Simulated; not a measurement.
# ScSn3S6: one candidate of a structure search, part 4 of 4

The task: take a trial cell of ScSn3S6 to zero force and stress.

DFT PBE, scalar-relativistic, plane waves, PAW.

**5. Final relaxation**

The end of the coarse run is made exact in the group found at a tolerance of 0.06 Å and reduced to its primitive cell.

input.yaml

```yaml
crystal:
  lattice:
    - [-4.9393655727, 4.9393655727, 4.9393655727]
    - [4.9393655727, -4.9393655727, 4.9393655727]
    - [4.9393655727, 4.9393655727, -4.9393655727]
  atoms:
    - { symbol: Sc, position: [0.0, 0.0, 0.0], spin: 2.11 }
    - { symbol: Sn, position: [0.5, 0.0, 0.5] }
    - { symbol: Sn, position: [0.5, 0.5, 0.0] }
    - { symbol: Sn, position: [0.0, 0.5, 0.5] }
    - { symbol: S, position: [0.5, 0.75, 0.25] }
    - { symbol: S, position: [0.5, 0.25, 0.75] }
    - { symbol: S, position: [0.25, 0.75, 0.5] }
    - { symbol: S, position: [0.75, 0.25, 0.5] }
    - { symbol: S, position: [0.25, 0.5, 0.75] }
    - { symbol: S, position: [0.75, 0.5, 0.25] }
basis:
  ecutwfc: 420
kpoints:
  mp_grid: { grid: [6, 6, 6] }
hamiltonian:
  xc: pbe
scf:
  occupations: { method: gaussian, width: 0.1 }
output:
  forces: true
  stress: true
  eigenvalues: true
  populations: true
  write_density: true
  write_potential: true
  elf: true
  volumetric_format: npy
magnetization:
  spin_polarized: true
relax:
  adjacent_minimum: "off"
  f_tol: 0.01
  max_steps: 80
  cell: { stress_tol: 0.05 }
```

Run with:

```bash
$ dft run input.yaml --threads 1 --pin off --max-ram 2560MiB --backend cpu --events-out ev --progress --plain --runs-dir out
```

The program printed:

```text
Warning: where an SCF of this run starts from atoms to list the orders of its open shells, Sc (site 0, from 0) starts with 1.00 μB on its 3d shell, in the place of the 2.11 μB that the deck gives it: its open shells can hold no more by Hund's first rule. To start from spheres of the given moment, type scf.initial_density.shell_occupations: []
Warning: RAYON_NUM_THREADS=1 ignored (pool sized by the plan → 1); use --threads N
[... 10 set-up lines as earlier in the session ...]
Crystal: 10 atoms, lattice volume = 482.029 Å³
Basis set: ecut = 420 eV, 9453 PW (Γ), exchange–correlation on 120×120×120 points (8 copies of the dense FFT grid, shifted against one another)
Bands: 56, of which v1, the nominal top of the filled ones, is band 45 counted from 1 (44 counted from 0)
[... 1 set-up line as earlier in the session ...]
Space group: Im-3m (ITA 229), of the structure as read, at distance tolerance 7.8e-5 Å
Magnetic group: BNS 229.140 (UNI 1642), of the structure as read, at distance tolerance 7.8e-5 Å
k-points: 16 of 216
[... 7 set-up lines as earlier in the session ...]
Starting moments: Σ|m| = 2.11 μB on 1 of 10 sites
[... 2 set-up lines as earlier in the session ...]
SCF iter   1: F=—  HF=-25618.162724 eV  |F-HF|=—  |Δ(HF+E_count)|=         —  Δρ=2.24e-2 (↑2.24e-2 ↓1.73e-2)  dr2=1.73e1  dr2_m=1.82e-1  M=1.339 μB ∫|m|=1.349 μB  β_m=0.30  ethr=3.10e-3  ⟨swp⟩=6.5  Hψ=6976  notcnv=0  defer=5
Mixer restart at iter 1: flushing history
preconditioner: auto → none  [metal: Δε(μ)=0.039 eV  Ē_g=6.323 eV  σ=0.100 eV  W_gap=0.22  n_scr=78 (ndim 8)  ℏωp=12.1 eV  f_vac=0.246  D(μ)=14.91/eV (n_scr^D=86)  sad-step TF]
SCF iter   2: F=—  HF=-25615.595163 eV  |F-HF|=—  |Δ(HF+E_count)|=    2.57e0  Δρ=1.57e-2 (↑1.57e-2 ↓1.18e-2)  dr2=8.76e0  dr2_m=1.00e-1  M=1.399 μB ∫|m|=1.409 μB  β_m=0.60  ethr=3.10e-3  ⟨swp⟩=3.0  Hψ=3113  notcnv=0  defer=49
SCF iter   3: F=—  HF=-25614.990149 eV  |F-HF|=—  |Δ(HF+E_count)|=   6.05e-1  Δρ=1.62e-2 (↑1.62e-2 ↓9.59e-3)  dr2=1.46e1  dr2_m=1.31e-1  M=1.933 μB ∫|m|=2.012 μB  β_m=0.45  ethr=3.10e-3  ⟨swp⟩=3.8  Hψ=3935  notcnv=0  defer=51
SCF iter   4: F=—  HF=-25613.878498 eV  |F-HF|=—  |Δ(HF+E_count)|=    1.11e0  Δρ=7.43e-3 (↑7.43e-3 ↓2.55e-3)  dr2=1.17e0  dr2_m=4.42e-2  M=1.576 μB ∫|m|=1.581 μB  β_m=0.39  ethr=3.10e-3  ⟨swp⟩=3.2  Hψ=2700  notcnv=0  defer=51
SCF iter   5: F=—  HF=-25613.886483 eV  |F-HF|=—  |Δ(HF+E_count)|=   7.98e-3  Δρ=3.66e-3 (↑3.66e-3 ↓1.71e-3)  dr2=2.08e-1  dr2_m=1.56e-2  M=1.934 μB ∫|m|=1.938 μB  β_m=0.62  ethr=1.32e-3  ⟨swp⟩=2.2  Hψ=2179  notcnv=0  defer=54
SCF iter   6: F=—  HF=-25613.996561 eV  |F-HF|=—  |Δ(HF+E_count)|=         —  Δρ=1.65e-3 (↑1.65e-3 ↓5.64e-4)  dr2=1.24e-2  dr2_m=4.21e-3  M=2.263 μB ∫|m|=2.267 μB  β_m=0.62  ethr=2.33e-4  ⟨swp⟩=2.5  Hψ=3530  notcnv=0  defer=67
Mixer restart at iter 6: flushing history
SCF iter   7: F=—  HF=-25614.018403 eV  |F-HF|=—  |Δ(HF+E_count)|=   2.18e-2  Δρ=7.50e-4 (↑7.50e-4 ↓3.75e-4)  dr2=1.21e-2  dr2_m=7.82e-4  M=2.330 μB ∫|m|=2.336 μB  β_m=0.59  ethr=1.39e-5  ⟨swp⟩=2.0  Hψ=3594  notcnv=0  defer=67
SCF iter   8: F=—  HF=-25614.018154 eV  |F-HF|=—  |Δ(HF+E_count)|=   2.48e-4  Δρ=2.51e-3 (↑2.51e-3 ↓3.59e-4)  dr2=9.64e-2  dr2_m=6.92e-3  M=2.190 μB ∫|m|=2.195 μB  β_m=0.38  ethr=1.36e-5  ⟨swp⟩=2.0  Hψ=3404  notcnv=0  defer=67  recentre
SCF iter   9: F=—  HF=-25614.021213 eV  |F-HF|=—  |Δ(HF+E_count)|=   3.06e-3  Δρ=2.65e-4 (↑2.65e-4 ↓2.53e-4)  dr2=1.31e-3  dr2_m=1.77e-4  M=2.321 μB ∫|m|=2.328 μB  β_m=0.37  ethr=1.36e-5  ⟨swp⟩=2.1  Hψ=3495  notcnv=0  defer=67
SCF iter  10: F=—  HF=-25614.022330 eV  |F-HF|=—  |Δ(HF+E_count)|=   1.12e-3  Δρ=2.04e-4 (↑2.04e-4 ↓1.11e-4)  dr2=2.70e-4  dr2_m=8.90e-5  M=2.319 μB ∫|m|=2.327 μB  β_m=0.58  ethr=1.47e-6  ⟨swp⟩=2.0  Hψ=2876  notcnv=0  defer=67
SCF iter  11: F=—  HF=-25614.022507 eV  |F-HF|=—  |Δ(HF+E_count)|=   1.77e-4  Δρ=8.55e-5 (↑8.55e-5 ↓6.72e-5)  dr2=2.40e-5  dr2_m=2.46e-5  M=2.344 μB ∫|m|=2.353 μB  β_m=0.79  ethr=3.03e-7  ⟨swp⟩=2.1  Hψ=2575  notcnv=0  defer=67
SCF iter  12: F=—  HF=-25614.022599 eV  |F-HF|=—  |Δ(HF+E_count)|=   9.20e-5  Δρ=7.16e-5 (↑6.15e-5 ↓7.16e-5)  dr2=1.20e-4  dr2_m=1.49e-5  M=2.381 μB ∫|m|=2.393 μB  β_m=0.79  ethr=2.69e-8  ⟨swp⟩=2.0  Hψ=3244  notcnv=0  defer=67
SCF iter  13: F=—  HF=-25614.022669 eV  |F-HF|=—  |Δ(HF+E_count)|=   6.97e-5  Δρ=4.65e-5 (↑4.65e-5 ↓3.77e-5)  dr2=8.76e-5  dr2_m=3.89e-6  M=2.429 μB ∫|m|=2.446 μB  β_m=0.75  ethr=2.69e-8  ⟨swp⟩=3.7  Hψ=3973  notcnv=0  defer=67
SCF iter  14: F=—  HF=-25614.022667 eV  |F-HF|=—  |Δ(HF+E_count)|=   1.86e-6  Δρ=8.31e-6 (↑8.31e-6 ↓6.84e-6)  dr2=2.65e-6  dr2_m=1.17e-7  M=2.450 μB ∫|m|=2.468 μB  β_m=0.87  ethr=2.69e-8  ⟨swp⟩=2.3  Hψ=3318  notcnv=0  defer=67
SCF iter  15: F=—  HF=-25614.022666 eV  |F-HF|=—  |Δ(HF+E_count)|=   9.97e-7  Δρ=2.49e-6 (↑2.49e-6 ↓1.30e-6)  dr2=7.59e-8  dr2_m=5.93e-9  M=2.452 μB ∫|m|=2.471 μB  β_m=0.86  ethr=2.98e-9  ⟨swp⟩=2.1  Hψ=2848  notcnv=0  defer=67
SCF iter  16: F=—  HF=-25614.022666 eV  |F-HF|=—  |Δ(HF+E_count)|=   6.83e-8  Δρ=1.06e-6 (↑1.06e-6 ↓4.73e-7)  dr2=2.67e-8  dr2_m=1.36e-9  M=2.452 μB ∫|m|=2.471 μB  β_m=0.83  ethr=8.53e-11  ⟨swp⟩=2.1  Hψ=3177  notcnv=0  defer=67
SCF iter  17: F=-25614.022666 eV  HF=-25614.022666 eV  |F-HF|=3.24e-10  |Δ(HF+E_count)|=   4.01e-9  Δρ=1.67e-7 (↑1.67e-7 ↓1.35e-7)  dr2=9.26e-10  dr2_m=3.51e-11  M=2.452 μB ∫|m|=2.471 μB  ethr=3.00e-11  ⟨swp⟩=15.0  Hψ=11402  notcnv=0
SCF 1 converged in 17 iterations: F = -25614.022666 eV  dr2 = 9.26e-10
relax step   1: F+E_penalty+E_count = -25614.02266632 eV  Δ(F+E_penalty+E_count) = +0.000e0 eV  max|allowed force component| = 1.259e-17 eV/Å  Δτ_max = 0.0000 Å  P = +0.529 GPa  Ω = 482.029 Å³  (17 SCF iters, dr2 threshold 1.00e-7 eV, accepted)
[... 23 lines left out ...]
relax step   2: F+E_penalty+E_count = -25614.03820090 eV  Δ(F+E_penalty+E_count) = -1.553e-2 eV  max|allowed force component| = 1.522e-17 eV/Å  Δτ_max = 0.0000 Å  P = +0.155 GPa  Ω = 489.788 Å³  energy of the carried Pulay correction = -8.828e-4 eV  (13 SCF iters, dr2 threshold 6.99e-7 eV, accepted)
[... 17 lines left out ...]
relax step   3: F+E_penalty+E_count = -25614.03948130 eV  Δ(F+E_penalty+E_count) = -1.280e-3 eV  max|allowed force component| = 1.330e-17 eV/Å  Δτ_max = 0.0000 Å  P = +0.007 GPa  Ω = 493.081 Å³  energy of the carried Pulay correction = -1.253e-3 eV  (12 SCF iters, dr2 threshold 6.01e-8 eV, accepted)
[... 14 lines left out ...]
relax step   4: F+E_penalty+E_count = -25614.04072961 eV  Δ(F+E_penalty+E_count) = -1.248e-3 eV  max|allowed force component| = 1.136e-17 eV/Å  Δτ_max = 0.0000 Å  P = +0.006 GPa  Ω = 493.081 Å³  stress off target by 6.21e-3 GPa  SCF on the basis re-selected at this cell (its energy is not comparable with the rows above)  (10 SCF iters)
basis re-selected at this cell: Δ(F+E_penalty+E_count) = -1.248e-3 eV, ΔP = -0.000 GPa vs the last step (what re-selecting the basis moved, of the pressure what is left beyond the Pulay correction that the steps carried, after the strain that the cell walked since its last selection, with what the two solves' SCF thresholds leave and, on support functions, any second-order correction that the steps lacked; it is no measure of the basis error at this ecutwfc). This SCF's stress stands 6.21e-3 GPa from its target on what of the cell is left free (relax.cell.stress_tol is 5.00e-2 GPa) and its largest allowed force component is 1.14e-17 eV/Å (relax.f_tol is 1.00e-2 eV/Å): within both
WARN: The input density's exchange-correlation potential varies sharply where the density is thin. Do not read a vacuum level from v_tot or v_xc, or from such a field of the output density. On a cell that repeats whose density bears no net charge and no dipole along the vacuum's axis use v_es (v_loc + v_h of the components); under efield.dipole_correction with no amplitude use v_es + v_field, which holds any external_charges[].barrier, or the levels of the report's work_function block, which leave it out; under a non-zero efield.amplitude the vacuum is tilted and has no level; on a cell that repeats and bears such a dipole with no correction it is tilted too, and efield.dipole_correction with no amplitude gives each side of its ramp a level where efield: is served; in a cell that repeats whose density bears a net charge (total_charge, or a fill off its count) it is curved and has none; of a slab under crystal.periodic whose density bears no net charge use v_es, which has a level on each side, short of where the two are joined; of another it falls or rises all the way out and has none; of a slab beside external_charges read slab_vacuum_level instead, which it has where they leave it neutral. The grid or the basis barely resolves most such structure, and the values can differ between equally converged runs; as a rule a tighter scf.convergence.dr2_threshold does not remove it. Where the density itself ripples (under the LDA too) a higher basis.ecutwfc lessens it. The files hold the spikes' plane waves up to the density's cutoff. Files: v_tot and the like, and their columns of v_z.tsv (output.write_potential); v_xc and the like, and their columns of v_comp_z.tsv (output.write_potential_components); where files of the output density stand in their place, no point of their own thin density is over the threshold below, and this is of outcome.potential() and, of a run that writes arrays (npy), the arrays of these names. Measured: with its Gaussian average of σ = 0.25 Å subtracted twice, the exchange-correlation potential is over 0.1 eV at 252 of the grid points where the equally averaged density (valence and model cores) is under 1e-3 e/Å³, and 5.93 eV at the most among them, at an averaged density of 9.6e-4 e/Å³. See output.write_potential in the manual, Limitations
SCF converged after 10 iterations
Magnetization: 2.4983 μB (45.7492 up, 43.2508 down)
Absolute magnetization: 2.5189 μB (∫|ρ↑−ρ↓|, with the PAW one-centre terms)
Spin contamination: 0.1062 ħ² per cell (⟨S²⟩ above its minimum at these occupations)
Per-site moments (μB) at R_I (Å): [(1.9246560622370825, 2.0529427414947743), (-0.001254180629571827, 1.026471370747387), (-0.0012541806295716985, 1.026471370747387), (-0.0012541806295719975, 1.026471370747387), (0.03945015904465435, 1.026471370747387), (0.03945015904465434, 1.026471370747387), (0.03945015904465439, 1.0264713707473871), (0.039450159044654425, 1.0264713707473871), (0.039450159044654605, 1.026471370747387), (0.0394501590446546, 1.026471370747387)]
Free energy (F): -25614.040730 eV
Harris-Foulkes:  -25614.040730 eV  (|F-HF|=5.46e-11)
Internal energy: -25613.944185 eV  (E = F + TS)
E sigma→0 (E₀):  -25613.992457 eV
Entropy (-TS):   -0.096545 eV (-9.654 meV/atom)
Fermi energy:    0.723308 eV
--- Per-component energies (eV) ---
  E_band       = -1084.293090
  E_kinetic    = 1444.772440
  E_local      = -8746.326522  (includes V_loc(G=0)·N_el)
  E_nonlocal   = 166.353539
  E_hartree    = 4098.038343
  E_xc         = -1820.719922
  E_vxc        = -922.983520  (∫ρ·V_xc dr)
  E_paw        = -16973.202994  (= ΣΔE_a)
  E_vpaw       = -1222.185710  (= ΣTr[D̂ρ^β])
  E_aug_tail   = 0.000019  (compensation charges beyond the density's cutoff)
  E_ewald      = -3782.859088
  E_smearing   = -0.096545  (= −TS)
  E_closure    = -0.000000  (closes the sum)
  Σ components = -25614.040730   (vs F -25614.040730, Δ=0.00e0)
--- Forces (eV/Å), atoms counted from 1 ---
  atom   1  Sc    -0.00000000     0.00000000     0.00000000
  atom   2  Sn     0.00000000     0.00000000    -0.00000000
  atom   3  Sn     0.00000000    -0.00000000     0.00000000
  atom   4  Sn    -0.00000000    -0.00000000    -0.00000000
  atom   5  S     -0.00000000     0.00000000     0.00000000
  atom   6  S      0.00000000    -0.00000000     0.00000000
  atom   7  S     -0.00000000    -0.00000000    -0.00000000
  atom   8  S     -0.00000000     0.00000000     0.00000000
  atom   9  S      0.00000000     0.00000000    -0.00000000
  atom  10  S     -0.00000000    -0.00000000     0.00000000
  max |Σ_I F_I| component: 1.04e-17 eV/Å
--- Stress (GPa, compression-positive) ---
        0.006209       0.000000       0.000000
       -0.000000       0.006209      -0.000000
        0.000000       0.000000       0.006209
  P = ⅓ Tr σ = 0.0062 GPa (0.062 kbar)
--- Band table (eV; the first three rows and the last of 32) ---
  k-point 0 ↑: bands = ["-50.5439", "-29.1954", "-29.1954", "-29.1954", "-20.7679", "-20.7610", "-20.7610", "-20.7280", "-20.7280", "-20.7041", "-20.6639", "-20.6639", "-20.6639", "-20.6639", "-20.6639", "-20.6639", "-20.5709", "-20.5709", "-20.5709", "-11.9348", "-10.9305", "-10.9305", "-10.9305", "-10.7218", "-10.7218", "-6.4308", "-6.4308", "-3.6716", "-3.6716", "-3.6716", "-2.7707", "-1.0113", "-1.0113", "-1.0113", "-0.9903", "-0.9903", "-0.9903", "-0.0631", "-0.0631", "-0.0631", "-0.0321", "0.4080", "0.5562", "0.5562", "0.5562", "0.6869", "0.6869", "1.3386", "1.3386", "1.3386", "2.7204", "2.7204", "2.7204", "3.4978", "3.4978", "4.4718"]
[... 3 lines left out ...]
--- Relaxed structure (3 steps of the walk, 3 accepted, 1 SCFs on fresh bases) ---
  F+E_penalty+E_count = -25614.04072961 eV   max|allowed force component| = 1.136e-17 eV/Å   (the final SCF, on the basis selected at the relaxed cell)
  cell:  # Å, volume = 493.0814 Å³
    - [-4.97683088847218, 4.97683088847218, 4.97683088847218]
    - [4.97683088847218, -4.97683088847218, 4.97683088847218]
    - [4.97683088847218, 4.97683088847218, -4.97683088847218]
  atoms:
    - { symbol: Sc, position: [-5.094780431213885e-36, -3.9024444229721515e-35, -2.679138648282579e-35] }
    - { symbol: Sn, position: [0.5, 2.523899933829314e-35, 0.5] }
    - { symbol: Sn, position: [0.5, 0.5, 1.1371981649830386e-36] }
    - { symbol: Sn, position: [6.308484750653739e-35, 0.5, 0.5] }
    - { symbol: S, position: [0.5, 0.75, 0.25] }
    - { symbol: S, position: [0.5, 0.25, 0.75] }
    - { symbol: S, position: [0.25, 0.75, 0.5] }
    - { symbol: S, position: [0.75, 0.25, 0.5] }
    - { symbol: S, position: [0.25, 0.5, 0.75] }
    - { symbol: S, position: [0.75, 0.5, 0.25] }
--- Löwdin populations: 10 sites ---
  site symbol       q [e]    m [muB]
     0     Sc     10.2362     2.1665
     1     Sn     13.3258    -0.0052
     2     Sn     13.3258    -0.0052
     3     Sn     13.3258    -0.0052
     4      S      6.3904     0.0565
     5      S      6.3904     0.0565
     6      S      6.3904     0.0565
     7      S      6.3904     0.0565
     8      S      6.3904     0.0565
     9      S      6.3904     0.0565
  spilling = 0.004991 (of n_electrons = 89.000000)
```

Wall time 7.3 min (1 thread of Arm Neoverse V1, shared host); peak memory 1.1 GiB.

Relaxation path:

```
step  energy from step 1 (eV/cell)  largest force component (eV/Å)  pressure (GPa)  volume (Å³)
   1                        0.0000                          0.0000            0.53       482.03
   2                       -0.0155                          0.0000            0.16       489.79
   3                       -0.0168                          0.0000            0.01       493.08
   4                       -0.0181                          0.0000            0.01       493.08
```

Step 1 is the start. Step 4 repeats the geometry before it on a plane-wave basis chosen anew for that cell, so its energy need not be comparable with the rows above.

Lengths and angles in the start's conventional setting:

|  | before | after | change |
| --- | --- | --- | --- |
| a (Å) | 9.879 | 9.954 | +0.8 % |
| b (Å) | 9.879 | 9.954 | +0.8 % |
| c (Å) | 9.879 | 9.954 | +0.8 % |
| volume (Å³/atom) | 48.20 | 49.31 | +2.3 % |
| shortest distance (Å) | 2.470 | 2.488 | +0.8 % |
| space group (0.01 Å) | Im-3m | Im-3m | same |

Forces and stress were held to the start's 48 operations: a distortion of lower symmetry was not tested.

By site:

```
atom  moment in the atom's sphere (μB)  Löwdin electrons
 Sc1                              1.92             10.24
 Sn2                              0.00             13.33
 Sn3                              0.00             13.33
 Sn4                              0.00             13.33
  S5                              0.04              6.39
  S6                              0.04              6.39
  S7                              0.04              6.39
  S8                              0.04              6.39
  S9                              0.04              6.39
 S10                              0.04              6.39
```

The Löwdin counts miss 0.44 of the 89 electrons, which the atomic orbitals do not span, so they are no charges.

The maps below are laid out on this run's own conventional cell (a, b, c = 9.954, 9.954, 9.954 Å).

Density in a lattice plane of the grid's cell (edges 9.95 and 9.95 Å, at 0.000 of the third edge), which holds Sc and Sn and S.

Values in e/Å³, 12 rows by 12 columns:
```
 1.22  0.12  0.02  0.01  0.03  0.27  1.16  0.27  0.03  0.01  0.02  0.13
 0.05  0.02  0.01  0.01  0.04  0.33  0.83  0.33  0.04  0.01  0.01  0.02
 0.01  0.01  0.01  0.01  0.06  0.80  0.07  0.80  0.06  0.01  0.01  0.01
 0.05  0.03  0.04  0.06  0.05  0.31  0.83  0.31  0.05  0.06  0.04  0.03
 1.11  0.27  0.33  0.80  0.31  0.29  1.16  0.29  0.31  0.80  0.33  0.27
16.67  1.16  0.83  0.07  0.83  1.16 16.67  1.16  0.83  0.07  0.83  1.16
 1.11  0.27  0.33  0.80  0.31  0.29  1.16  0.29  0.31  0.80  0.33  0.27
 0.05  0.03  0.04  0.06  0.05  0.31  0.83  0.31  0.05  0.06  0.04  0.03
 0.01  0.01  0.01  0.01  0.06  0.80  0.07  0.80  0.06  0.01  0.01  0.01
 0.05  0.02  0.01  0.01  0.04  0.33  0.83  0.33  0.04  0.01  0.01  0.02
 1.22  0.13  0.02  0.01  0.03  0.27  1.16  0.27  0.03  0.01  0.02  0.12
 7.53  1.22  0.05  0.01  0.05  1.11 16.67  1.11  0.05  0.01  0.05  1.22
```
Columns run along the first of these edges and rows up along the second, over one cell in 12 and 12 even steps from the bottom left corner. Atoms in the plane (fractional): Sc at (0.00, 0.00), Sn at (0.50, 0.50), Sn at (0.00, 0.50), Sn at (0.50, 0.00), S at (0.25, 0.50), S at (0.75, 0.50), S at (0.50, 0.25), S at (0.50, 0.75).

ELF in the same plane.

Ten even steps from ' ' (0.00) to '@' (0.89):
```
%%##====##++....------::  ::------....++##====##
%%==..::==::    ::--------------::    ::==::..==
%%##==--::      ::==**######**==::      ::--==##
%%##++..      ..++%%@@%%++%%@@%%++..      ..++##
....            ==@@@@**  **@@@@==            ..
......  ......  ..**@@%%++%%@@**..  ......  ....
====--::==####--....==######==....--####==::--==
------==##@@@@@@++..::------::..++@@@@@@##==----
  ::--==%%%%##%%%%==--..  ..--==%%%%##%%%%==--::
    ::==%%--  --%%==::      ::==%%--  --%%==::  
  ::--==%%%%##%%%%==--..  ..--==%%%%##%%%%==--::
------==##@@@@@@++..::------::..++@@@@@@##==----
====--::==####--....==######==....--####==::--==
......  ......  ..**@@%%++%%@@**..  ......  ....
....            ==@@@@**  **@@@@==            ..
%%##++..      ..++%%@@%%++%%@@%%++..      ..++##
%%##==--::      ::==**######**==::      ::--==##
%%==..::==::    ::--------------::    ::==::..==
%%##====##++....------::  ::------....++##====##
  ##@@##%%##....==----      ----==....##%%##@@##
```
Columns run along the first of these edges and rows up along the second, over one cell in 24 and 20 even steps from the bottom left corner. Atoms in the plane (fractional): Sc at (0.00, 0.00), Sn at (0.50, 0.50), Sn at (0.00, 0.50), Sn at (0.50, 0.00), S at (0.25, 0.50), S at (0.75, 0.50), S at (0.50, 0.25), S at (0.50, 0.75).

Both are smooth fields of the valence electrons: close to the nuclei they are not physical.

Spin density (up less down) in a lattice plane of the grid's cell (edges 9.95 and 9.95 Å, at 0.000 of the third edge), which holds Sc and Sn and S.

Ten even steps from '0' (0.00 e/Å³) to '9' (0.86 e/Å³):
```
621000000000000000000012
210000000000000000000001
000000000000000000000000
000000000000000000000000
000000000000000000000000
000000000000000000000000
000000000000000000000000
000000000000000000000000
000000000000000000000000
000000000000000000000000
000000000000000000000000
000000000000000000000000
000000000000000000000000
000000000000000000000000
000000000000000000000000
000000000000000000000000
000000000000000000000000
210000000000000000000001
621000000000000000000012
974100000000000000000147
```
Columns run along the first of these edges and rows up along the second, over one cell in 24 and 20 even steps from the bottom left corner. Atoms in the plane (fractional): Sc at (0.00, 0.00), Sn at (0.50, 0.50), Sn at (0.00, 0.50), Sn at (0.50, 0.00), S at (0.25, 0.50), S at (0.75, 0.50), S at (0.50, 0.25), S at (0.50, 0.75).

The highest ELF values outside the cores: 0.90 beside S, off the lines to its neighbours, 0.8 Å from S; 0.80 between the atoms, 1.8 Å from Sc.

**6. Results**

This closing draws on all 4 parts. Changes of volume or cell count from the first structure of part 1.

| quantity | value |
| --- | --- |
| symmetry at the end (tolerance 0.05 Å) | space group Im-3m (No. 229) |
| conventional cell | a = 9.954 Å, b = 9.954 Å, c = 9.954 Å, α = 90.00°, β = 90.00°, γ = 90.00° |
| volume | 49.31 Å³/atom |
| energy over the elements, grey Sn | +0.68 eV/atom |
| gap on the mesh | none (metal) |
| total moment | 2.50 μB/cell |

The space group Im-3m (No. 229) is kept, and the volume per atom grows by 60.4 % from the first guess. With a positive formation energy it can't be a ground state. No finished test with a distortion of lower symmetry is shown, so the end may be a saddle point. An odd count of electrons in a cell without spin polarisation forces a partly filled band, so those cells are metals by count; spin or a larger cell could change that. Other magnetic orders were not searched.
